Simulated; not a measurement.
# H₂BrO (doublet): PBE0, B3LYP, r2SCANh over a scan of the distance O1–H3 along a hydrogen transfer, cc-pVDZ, part 2 of 3

Gaussian basis; cc-pVDZ, all electrons in the functionals.

### 10 PBE0, 1.625 Å

Contents of in.yaml:

```yaml
crystal:
  periodic: [false, false, false]
  atoms:
    - {symbol: O, position_ang: [-1.132673, -0.231644, 0.000000]}
    - {symbol: H, position_ang: [-1.381982, 0.694932, 0.000000]}
    - {symbol: H, position_ang: [0.492327, -0.231644, 0.000000]}
    - {symbol: Br, position_ang: [2.022327, -0.231644, 0.000000]}
basis:
  gaussian: {orbitals: cc-pVDZ}
magnetization: {spin_polarized: true, initial_magnetization: 1}
hamiltonian: {xc: {name: PBE0}}
output: {orbitals: {seedname: orbitals}}
```

Run with:

```sh
$ dft run in.yaml --threads 1 --pin off --events-out ev --progress --plain --max-ram 2393MiB
```

The log of the run (excerpt; [...] marks lines left out):

```text
Functional definition: PBE0
  name "PBE0"
  cite "Adamo & Barone, J. Chem. Phys. 110, 6158 (1999) doi:10.1063/1.478522"
  cite "Perdew, Burke & Ernzerhof, Phys. Rev. Lett. 77, 3865 (1996) doi:10.1103/PhysRevLett.77.3865"
  parent pbe
[...]
531 factors; integrals over basis functions are off by at most 1.5e-3 eV
[...]
mean field -72112.57845776 eV, -2650.0883786613 hartree, gradient 4.6e-6 eV, S^2 0.752579; 3 other end points of the search recorded, 0 dependent functions left out
reference -72112.57847251 eV, -2650.0883792033 hartree; 23, 22 occupied and 28, 29 virtual orbitals, 531 factors
Total energy: -72112.57847251 eV, -2650.0883792033 hartree
```

Run time: 3.3 s. Hardware: 1 thread of Arm Neoverse V2, shared host.

From the report: ⟨S²⟩ of the determinant 0.753 (pure doublet: 0.75).

From 0.960 Å: +0.939 eV.

### 11 B3LYP, 0.892 Å

Contents of in.yaml:

```yaml
crystal:
  periodic: [false, false, false]
  atoms:
    - {symbol: O, position_ang: [-0.949423, -0.231644, 0.000000]}
    - {symbol: H, position_ang: [-1.198732, 0.694932, 0.000000]}
    - {symbol: H, position_ang: [-0.057423, -0.231644, 0.000000]}
    - {symbol: Br, position_ang: [2.205577, -0.231644, 0.000000]}
basis:
  gaussian: {orbitals: cc-pVDZ}
magnetization: {spin_polarized: true, initial_magnetization: 1}
hamiltonian: {xc: {name: B3LYP}}
```

Launched as before.

The log of the run (excerpt; [...] marks lines left out):

```text
Functional definition: B3LYP
  name "B3LYP"
  cite "Stephens, Devlin, Chabalowski & Frisch, J. Phys. Chem. 98, 11623 (1994) doi:10.1021/j100096a001"
  cite "Becke, Phys. Rev. A 38, 3098 (1988) doi:10.1103/PhysRevA.38.3098"
  cite "Lee, Yang & Parr, Phys. Rev. B 37, 785 (1988) doi:10.1103/PhysRevB.37.785"
  cite "Vosko, Wilk & Nusair, Can. J. Phys. 58, 1200 (1980) doi:10.1139/p80-159"
[...]
530 factors; integrals over basis functions are off by at most 1.6e-3 eV
[...]
mean field -72124.50509270 eV, -2650.5266744113 hartree, gradient 2.1e-6 eV, S^2 0.751422; 3 other end points of the search recorded, 0 dependent functions left out
reference -72124.50525501 eV, -2650.5266803761 hartree; 23, 22 occupied and 28, 29 virtual orbitals, 530 factors
Total energy: -72124.50525501 eV, -2650.5266803761 hartree
```

Wall time 5.5 s (1 thread of Arm Neoverse V2, shared host).

From the report: ⟨S²⟩ of the determinant 0.751 (pure doublet: 0.75).

### 12 B3LYP, 0.960 Å

Contents of in.yaml:

```yaml
crystal:
  periodic: [false, false, false]
  atoms:
    - {symbol: O, position_ang: [-0.966305, -0.231644, 0.000000]}
    - {symbol: H, position_ang: [-1.215614, 0.694932, 0.000000]}
    - {symbol: H, position_ang: [-0.006776, -0.231644, 0.000000]}
    - {symbol: Br, position_ang: [2.188695, -0.231644, 0.000000]}
basis:
  gaussian: {orbitals: cc-pVDZ}
magnetization: {spin_polarized: true, initial_magnetization: 1}
hamiltonian: {xc: {name: B3LYP}}
```

Same command.

The log of the run (excerpt; [...] marks lines left out):

```text
Functional definition: B3LYP
  name "B3LYP"
  cite "Stephens, Devlin, Chabalowski & Frisch, J. Phys. Chem. 98, 11623 (1994) doi:10.1021/j100096a001"
  cite "Becke, Phys. Rev. A 38, 3098 (1988) doi:10.1103/PhysRevA.38.3098"
  cite "Lee, Yang & Parr, Phys. Rev. B 37, 785 (1988) doi:10.1103/PhysRevB.37.785"
  cite "Vosko, Wilk & Nusair, Can. J. Phys. 58, 1200 (1980) doi:10.1139/p80-159"
[...]
531 factors; integrals over basis functions are off by at most 1.4e-3 eV
[...]
mean field -72124.67839712 eV, -2650.5330432314 hartree, gradient 3.2e-6 eV, S^2 0.751438; 3 other end points of the search recorded, 0 dependent functions left out
reference -72124.67855916 eV, -2650.5330491863 hartree; 23, 22 occupied and 28, 29 virtual orbitals, 531 factors
Total energy: -72124.67855916 eV, -2650.5330491863 hartree
```

Wall time 4.5 s (1 thread of Arm Neoverse V2, shared host).

From the report: ⟨S²⟩ of the determinant 0.751 (pure doublet: 0.75).

### 13 B3LYP, 1.055 Å

Contents of in.yaml:

```yaml
crystal:
  periodic: [false, false, false]
  atoms:
    - {symbol: O, position_ang: [-0.990173, -0.231644, 0.000000]}
    - {symbol: H, position_ang: [-1.239482, 0.694932, 0.000000]}
    - {symbol: H, position_ang: [0.064827, -0.231644, 0.000000]}
    - {symbol: Br, position_ang: [2.164827, -0.231644, 0.000000]}
basis:
  gaussian: {orbitals: cc-pVDZ}
magnetization: {spin_polarized: true, initial_magnetization: 1}
hamiltonian: {xc: {name: B3LYP}}
```

Same command.

The log of the run (excerpt; [...] marks lines left out):

```text
Functional definition: B3LYP
  name "B3LYP"
  cite "Stephens, Devlin, Chabalowski & Frisch, J. Phys. Chem. 98, 11623 (1994) doi:10.1021/j100096a001"
  cite "Becke, Phys. Rev. A 38, 3098 (1988) doi:10.1103/PhysRevA.38.3098"
  cite "Lee, Yang & Parr, Phys. Rev. B 37, 785 (1988) doi:10.1103/PhysRevB.37.785"
  cite "Vosko, Wilk & Nusair, Can. J. Phys. 58, 1200 (1980) doi:10.1139/p80-159"
[...]
531 factors; integrals over basis functions are off by at most 1.5e-3 eV
[...]
mean field -72124.54448502 eV, -2650.5281220524 hartree, gradient 6.9e-6 eV, S^2 0.751499; 7 other end points of the search recorded, 0 dependent functions left out
reference -72124.54464611 eV, -2650.5281279722 hartree; 23, 22 occupied and 28, 29 virtual orbitals, 531 factors
Total energy: -72124.54464611 eV, -2650.5281279722 hartree
```

It took 11 s on 1 thread of Arm Neoverse V2, shared host.

From the report: ⟨S²⟩ of the determinant 0.751 (pure doublet: 0.75).

From 0.960 Å: +0.134 eV.

### 14 B3LYP, 1.150 Å

Contents of in.yaml:

```yaml
crystal:
  periodic: [false, false, false]
  atoms:
    - {symbol: O, position_ang: [-1.013923, -0.231644, 0.000000]}
    - {symbol: H, position_ang: [-1.263232, 0.694932, 0.000000]}
    - {symbol: H, position_ang: [0.136077, -0.231644, 0.000000]}
    - {symbol: Br, position_ang: [2.141077, -0.231644, 0.000000]}
basis:
  gaussian: {orbitals: cc-pVDZ}
magnetization: {spin_polarized: true, initial_magnetization: 1}
hamiltonian: {xc: {name: B3LYP}}
```

The command is unchanged.

The log of the run (excerpt; [...] marks lines left out):

```text
Functional definition: B3LYP
  name "B3LYP"
  cite "Stephens, Devlin, Chabalowski & Frisch, J. Phys. Chem. 98, 11623 (1994) doi:10.1021/j100096a001"
  cite "Becke, Phys. Rev. A 38, 3098 (1988) doi:10.1103/PhysRevA.38.3098"
  cite "Lee, Yang & Parr, Phys. Rev. B 37, 785 (1988) doi:10.1103/PhysRevB.37.785"
  cite "Vosko, Wilk & Nusair, Can. J. Phys. 58, 1200 (1980) doi:10.1139/p80-159"
[...]
531 factors; integrals over basis functions are off by at most 1.7e-3 eV
[...]
mean field -72124.20621694 eV, -2650.5156909296 hartree, gradient 6.7e-6 eV, S^2 0.751645; 6 other end points of the search recorded, 0 dependent functions left out
reference -72124.20637623 eV, -2650.5156967834 hartree; 23, 22 occupied and 28, 29 virtual orbitals, 531 factors
Total energy: -72124.20637623 eV, -2650.5156967834 hartree
```

Run time: 8.5 s. Hardware: 1 thread of Arm Neoverse V2, shared host.

From the report: ⟨S²⟩ of the determinant 0.752 (pure doublet: 0.75).

From 0.960 Å: +0.472 eV.

### 15 B3LYP, 1.245 Å

Contents of in.yaml:

```yaml
crystal:
  periodic: [false, false, false]
  atoms:
    - {symbol: O, position_ang: [-1.037673, -0.231644, 0.000000]}
    - {symbol: H, position_ang: [-1.286982, 0.694932, 0.000000]}
    - {symbol: H, position_ang: [0.207327, -0.231644, 0.000000]}
    - {symbol: Br, position_ang: [2.117327, -0.231644, 0.000000]}
basis:
  gaussian: {orbitals: cc-pVDZ}
magnetization: {spin_polarized: true, initial_magnetization: 1}
hamiltonian: {xc: {name: B3LYP}}
```

Launched as before.

The log of the run (excerpt; [...] marks lines left out):

```text
Functional definition: B3LYP
  name "B3LYP"
  cite "Stephens, Devlin, Chabalowski & Frisch, J. Phys. Chem. 98, 11623 (1994) doi:10.1021/j100096a001"
  cite "Becke, Phys. Rev. A 38, 3098 (1988) doi:10.1103/PhysRevA.38.3098"
  cite "Lee, Yang & Parr, Phys. Rev. B 37, 785 (1988) doi:10.1103/PhysRevB.37.785"
  cite "Vosko, Wilk & Nusair, Can. J. Phys. 58, 1200 (1980) doi:10.1139/p80-159"
[...]
532 factors; integrals over basis functions are off by at most 1.8e-3 eV
[...]
mean field -72123.83975058 eV, -2650.5022235395 hartree, gradient 6.4e-6 eV, S^2 0.751953; 6 other end points of the search recorded, 0 dependent functions left out
reference -72123.83990751 eV, -2650.5022293063 hartree; 23, 22 occupied and 28, 29 virtual orbitals, 532 factors
Total energy: -72123.83990751 eV, -2650.5022293063 hartree
```

It took 9 s on 1 thread of Arm Neoverse V2, shared host.

From the report: ⟨S²⟩ of the determinant 0.752 (pure doublet: 0.75).

From 0.960 Å: +0.839 eV.

### 16 B3LYP, 1.340 Å

Contents of in.yaml:

```yaml
crystal:
  periodic: [false, false, false]
  atoms:
    - {symbol: O, position_ang: [-1.061423, -0.231644, 0.000000]}
    - {symbol: H, position_ang: [-1.310732, 0.694932, 0.000000]}
    - {symbol: H, position_ang: [0.278577, -0.231644, 0.000000]}
    - {symbol: Br, position_ang: [2.093577, -0.231644, 0.000000]}
basis:
  gaussian: {orbitals: cc-pVDZ}
magnetization: {spin_polarized: true, initial_magnetization: 1}
hamiltonian: {xc: {name: B3LYP}}
```

Same command.

The log of the run (excerpt; [...] marks lines left out):

```text
Functional definition: B3LYP
  name "B3LYP"
  cite "Stephens, Devlin, Chabalowski & Frisch, J. Phys. Chem. 98, 11623 (1994) doi:10.1021/j100096a001"
  cite "Becke, Phys. Rev. A 38, 3098 (1988) doi:10.1103/PhysRevA.38.3098"
  cite "Lee, Yang & Parr, Phys. Rev. B 37, 785 (1988) doi:10.1103/PhysRevB.37.785"
  cite "Vosko, Wilk & Nusair, Can. J. Phys. 58, 1200 (1980) doi:10.1139/p80-159"
[...]
534 factors; integrals over basis functions are off by at most 1.5e-3 eV
[...]
mean field -72123.59210853 eV, -2650.4931228620 hartree, gradient 8.3e-6 eV, S^2 0.764011; 12 other end points of the search recorded, 0 dependent functions left out
reference -72123.59226493 eV, -2650.4931286094 hartree; 23, 22 occupied and 28, 29 virtual orbitals, 534 factors
Total energy: -72123.59226493 eV, -2650.4931286094 hartree
```

Wall time 13 s (1 thread of Arm Neoverse V2, shared host).

From the report: ⟨S²⟩ of the determinant 0.764 (pure doublet: 0.75).

From 0.960 Å: +1.086 eV.

### 17 B3LYP, 1.435 Å

Contents of in.yaml:

```yaml
crystal:
  periodic: [false, false, false]
  atoms:
    - {symbol: O, position_ang: [-1.085173, -0.231644, 0.000000]}
    - {symbol: H, position_ang: [-1.334482, 0.694932, 0.000000]}
    - {symbol: H, position_ang: [0.349827, -0.231644, 0.000000]}
    - {symbol: Br, position_ang: [2.069827, -0.231644, 0.000000]}
basis:
  gaussian: {orbitals: cc-pVDZ}
magnetization: {spin_polarized: true, initial_magnetization: 1}
hamiltonian: {xc: {name: B3LYP}}
```

The command is unchanged.

The log of the run (excerpt; [...] marks lines left out):

```text
Functional definition: B3LYP
  name "B3LYP"
  cite "Stephens, Devlin, Chabalowski & Frisch, J. Phys. Chem. 98, 11623 (1994) doi:10.1021/j100096a001"
  cite "Becke, Phys. Rev. A 38, 3098 (1988) doi:10.1103/PhysRevA.38.3098"
  cite "Lee, Yang & Parr, Phys. Rev. B 37, 785 (1988) doi:10.1103/PhysRevB.37.785"
  cite "Vosko, Wilk & Nusair, Can. J. Phys. 58, 1200 (1980) doi:10.1139/p80-159"
[...]
532 factors; integrals over basis functions are off by at most 1.9e-3 eV
[...]
mean field -72123.51584323 eV, -2650.4903201638 hartree, gradient 4.7e-6 eV, S^2 0.760678; 12 other end points of the search recorded, 0 dependent functions left out
reference -72123.51599923 eV, -2650.4903258966 hartree; 23, 22 occupied and 28, 29 virtual orbitals, 532 factors
Total energy: -72123.51599923 eV, -2650.4903258966 hartree
```

Wall time 12 s (1 thread of Arm Neoverse V2, shared host).

From the report: ⟨S²⟩ of the determinant 0.761 (pure doublet: 0.75).

From 0.960 Å: +1.163 eV.

### 18 B3LYP, 1.530 Å

Contents of in.yaml:

```yaml
crystal:
  periodic: [false, false, false]
  atoms:
    - {symbol: O, position_ang: [-1.108923, -0.231644, 0.000000]}
    - {symbol: H, position_ang: [-1.358232, 0.694932, 0.000000]}
    - {symbol: H, position_ang: [0.421077, -0.231644, 0.000000]}
    - {symbol: Br, position_ang: [2.046077, -0.231644, 0.000000]}
basis:
  gaussian: {orbitals: cc-pVDZ}
magnetization: {spin_polarized: true, initial_magnetization: 1}
hamiltonian: {xc: {name: B3LYP}}
```

Launched as before.

The log of the run (excerpt; [...] marks lines left out):

```text
Functional definition: B3LYP
  name "B3LYP"
  cite "Stephens, Devlin, Chabalowski & Frisch, J. Phys. Chem. 98, 11623 (1994) doi:10.1021/j100096a001"
  cite "Becke, Phys. Rev. A 38, 3098 (1988) doi:10.1103/PhysRevA.38.3098"
  cite "Lee, Yang & Parr, Phys. Rev. B 37, 785 (1988) doi:10.1103/PhysRevB.37.785"
  cite "Vosko, Wilk & Nusair, Can. J. Phys. 58, 1200 (1980) doi:10.1139/p80-159"
[...]
531 factors; integrals over basis functions are off by at most 1.6e-3 eV
[...]
mean field -72123.57485484 eV, -2650.4924888006 hartree, gradient 2.0e-6 eV, S^2 0.754684; 12 other end points of the search recorded, 0 dependent functions left out
reference -72123.57501034 eV, -2650.4924945150 hartree; 23, 22 occupied and 28, 29 virtual orbitals, 531 factors
Total energy: -72123.57501034 eV, -2650.4924945150 hartree
```

Wall time 11 s (1 thread of Arm Neoverse V2, shared host).

From the report: ⟨S²⟩ of the determinant 0.755 (pure doublet: 0.75).

From 0.960 Å: +1.104 eV.

### 19 B3LYP, 1.625 Å

Contents of in.yaml:

```yaml
crystal:
  periodic: [false, false, false]
  atoms:
    - {symbol: O, position_ang: [-1.132673, -0.231644, 0.000000]}
    - {symbol: H, position_ang: [-1.381982, 0.694932, 0.000000]}
    - {symbol: H, position_ang: [0.492327, -0.231644, 0.000000]}
    - {symbol: Br, position_ang: [2.022327, -0.231644, 0.000000]}
basis:
  gaussian: {orbitals: cc-pVDZ}
magnetization: {spin_polarized: true, initial_magnetization: 1}
hamiltonian: {xc: {name: B3LYP}}
```

The command is unchanged.

The log of the run (excerpt; [...] marks lines left out):

```text
Functional definition: B3LYP
  name "B3LYP"
  cite "Stephens, Devlin, Chabalowski & Frisch, J. Phys. Chem. 98, 11623 (1994) doi:10.1021/j100096a001"
  cite "Becke, Phys. Rev. A 38, 3098 (1988) doi:10.1103/PhysRevA.38.3098"
  cite "Lee, Yang & Parr, Phys. Rev. B 37, 785 (1988) doi:10.1103/PhysRevB.37.785"
  cite "Vosko, Wilk & Nusair, Can. J. Phys. 58, 1200 (1980) doi:10.1139/p80-159"
[...]
531 factors; integrals over basis functions are off by at most 1.5e-3 eV
[...]
mean field -72123.68584186 eV, -2650.4965674983 hartree, gradient 5.1e-6 eV, S^2 0.752445; 6 other end points of the search recorded, 0 dependent functions left out
reference -72123.68599689 eV, -2650.4965731955 hartree; 23, 22 occupied and 28, 29 virtual orbitals, 531 factors
Total energy: -72123.68599689 eV, -2650.4965731955 hartree
```

It took 8 s on 1 thread of Arm Neoverse V2, shared host.

From the report: ⟨S²⟩ of the determinant 0.752 (pure doublet: 0.75).

From 0.960 Å: +0.993 eV.

### 20 r2SCANh, 0.892 Å

Contents of in.yaml:

```yaml
crystal:
  periodic: [false, false, false]
  atoms:
    - {symbol: O, position_ang: [-0.949423, -0.231644, 0.000000]}
    - {symbol: H, position_ang: [-1.198732, 0.694932, 0.000000]}
    - {symbol: H, position_ang: [-0.057423, -0.231644, 0.000000]}
    - {symbol: Br, position_ang: [2.205577, -0.231644, 0.000000]}
basis:
  gaussian: {orbitals: cc-pVDZ}
magnetization: {spin_polarized: true, initial_magnetization: 1}
hamiltonian: {xc: {name: r2SCANh}}
```

Same command.

The log of the run (excerpt; [...] marks lines left out):

```text
Functional definition: r2SCANh
  name "r2SCANh"
  cite "Bursch, Neugebauer, Ehlert & Grimme, J. Chem. Phys. 156, 134105 (2022) doi:10.1063/5.0086040"
  cite "Furness, Kaplan, Ning, Perdew & Sun, J. Phys. Chem. Lett. 11, 8208 (2020) doi:10.1021/acs.jpclett.0c02405"
  cite "Furness, Kaplan, Ning, Perdew & Sun, J. Phys. Chem. Lett. 11, 9248 (2020) doi:10.1021/acs.jpclett.0c03077"
  parent r2scan
[...]
530 factors; integrals over basis functions are off by at most 1.6e-3 eV
[...]
mean field -72122.09960942 eV, -2650.4382745311 hartree, gradient 3.2e-6 eV, S^2 0.752463; 9 other end points of the search recorded, 0 dependent functions left out
reference -72122.09961534 eV, -2650.4382747487 hartree; 23, 22 occupied and 28, 29 virtual orbitals, 530 factors
Total energy: -72122.09961534 eV, -2650.4382747487 hartree
```

It took 35 s on 1 thread of Arm Neoverse V2, shared host.

From the report: ⟨S²⟩ of the determinant 0.752 (pure doublet: 0.75).

### 21 r2SCANh, 0.960 Å

Contents of in.yaml:

```yaml
crystal:
  periodic: [false, false, false]
  atoms:
    - {symbol: O, position_ang: [-0.966305, -0.231644, 0.000000]}
    - {symbol: H, position_ang: [-1.215614, 0.694932, 0.000000]}
    - {symbol: H, position_ang: [-0.006776, -0.231644, 0.000000]}
    - {symbol: Br, position_ang: [2.188695, -0.231644, 0.000000]}
basis:
  gaussian: {orbitals: cc-pVDZ}
magnetization: {spin_polarized: true, initial_magnetization: 1}
hamiltonian: {xc: {name: r2SCANh}}
```

The command is unchanged.

The log of the run (excerpt; [...] marks lines left out):

```text
Functional definition: r2SCANh
  name "r2SCANh"
  cite "Bursch, Neugebauer, Ehlert & Grimme, J. Chem. Phys. 156, 134105 (2022) doi:10.1063/5.0086040"
  cite "Furness, Kaplan, Ning, Perdew & Sun, J. Phys. Chem. Lett. 11, 8208 (2020) doi:10.1021/acs.jpclett.0c02405"
  cite "Furness, Kaplan, Ning, Perdew & Sun, J. Phys. Chem. Lett. 11, 9248 (2020) doi:10.1021/acs.jpclett.0c03077"
  parent r2scan
[...]
531 factors; integrals over basis functions are off by at most 1.4e-3 eV
[...]
mean field -72122.26284008 eV, -2650.4442731474 hartree, gradient 9.3e-7 eV, S^2 0.752388; 9 other end points of the search recorded, 0 dependent functions left out
reference -72122.26284599 eV, -2650.4442733646 hartree; 23, 22 occupied and 28, 29 virtual orbitals, 531 factors
Total energy: -72122.26284599 eV, -2650.4442733646 hartree
```

Run time: 29 s. Hardware: 1 thread of Arm Neoverse V2, shared host.

From the report: ⟨S²⟩ of the determinant 0.752 (pure doublet: 0.75).

### 22 r2SCANh, 1.055 Å

Contents of in.yaml:

```yaml
crystal:
  periodic: [false, false, false]
  atoms:
    - {symbol: O, position_ang: [-0.990173, -0.231644, 0.000000]}
    - {symbol: H, position_ang: [-1.239482, 0.694932, 0.000000]}
    - {symbol: H, position_ang: [0.064827, -0.231644, 0.000000]}
    - {symbol: Br, position_ang: [2.164827, -0.231644, 0.000000]}
basis:
  gaussian: {orbitals: cc-pVDZ}
magnetization: {spin_polarized: true, initial_magnetization: 1}
hamiltonian: {xc: {name: r2SCANh}}
```

Launched as before.

The log of the run (excerpt; [...] marks lines left out):

```text
Functional definition: r2SCANh
  name "r2SCANh"
  cite "Bursch, Neugebauer, Ehlert & Grimme, J. Chem. Phys. 156, 134105 (2022) doi:10.1063/5.0086040"
  cite "Furness, Kaplan, Ning, Perdew & Sun, J. Phys. Chem. Lett. 11, 8208 (2020) doi:10.1021/acs.jpclett.0c02405"
  cite "Furness, Kaplan, Ning, Perdew & Sun, J. Phys. Chem. Lett. 11, 9248 (2020) doi:10.1021/acs.jpclett.0c03077"
  parent r2scan
[...]
531 factors; integrals over basis functions are off by at most 1.5e-3 eV
[...]
mean field -72122.11805415 eV, -2650.4389523628 hartree, gradient 5.4e-6 eV, S^2 0.752280; 7 other end points of the search recorded, 0 dependent functions left out
reference -72122.11806006 eV, -2650.4389525797 hartree; 23, 22 occupied and 28, 29 virtual orbitals, 531 factors
Total energy: -72122.11806006 eV, -2650.4389525797 hartree
```

Wall time 27 s (1 thread of Arm Neoverse V2, shared host).

From the report: ⟨S²⟩ of the determinant 0.752 (pure doublet: 0.75).

From 0.960 Å: +0.145 eV.

### 23 r2SCANh, 1.150 Å

Contents of in.yaml:

```yaml
crystal:
  periodic: [false, false, false]
  atoms:
    - {symbol: O, position_ang: [-1.013923, -0.231644, 0.000000]}
    - {symbol: H, position_ang: [-1.263232, 0.694932, 0.000000]}
    - {symbol: H, position_ang: [0.136077, -0.231644, 0.000000]}
    - {symbol: Br, position_ang: [2.141077, -0.231644, 0.000000]}
basis:
  gaussian: {orbitals: cc-pVDZ}
magnetization: {spin_polarized: true, initial_magnetization: 1}
hamiltonian: {xc: {name: r2SCANh}}
```

The command is unchanged.

The log of the run (excerpt; [...] marks lines left out):

```text
Functional definition: r2SCANh
  name "r2SCANh"
  cite "Bursch, Neugebauer, Ehlert & Grimme, J. Chem. Phys. 156, 134105 (2022) doi:10.1063/5.0086040"
  cite "Furness, Kaplan, Ning, Perdew & Sun, J. Phys. Chem. Lett. 11, 8208 (2020) doi:10.1021/acs.jpclett.0c02405"
  cite "Furness, Kaplan, Ning, Perdew & Sun, J. Phys. Chem. Lett. 11, 9248 (2020) doi:10.1021/acs.jpclett.0c03077"
  parent r2scan
[...]
531 factors; integrals over basis functions are off by at most 1.7e-3 eV
[...]
mean field -72121.77744417 eV, -2650.4264351766 hartree, gradient 9.8e-6 eV, S^2 0.752227; 10 other end points of the search recorded, 0 dependent functions left out
reference -72121.77745006 eV, -2650.4264353930 hartree; 23, 22 occupied and 28, 29 virtual orbitals, 531 factors
Total energy: -72121.77745006 eV, -2650.4264353930 hartree
```

Wall time 27 s (1 thread of Arm Neoverse V2, shared host).

From the report: ⟨S²⟩ of the determinant 0.752 (pure doublet: 0.75).

From 0.960 Å: +0.485 eV.

(Continued in part 3 of 3.)
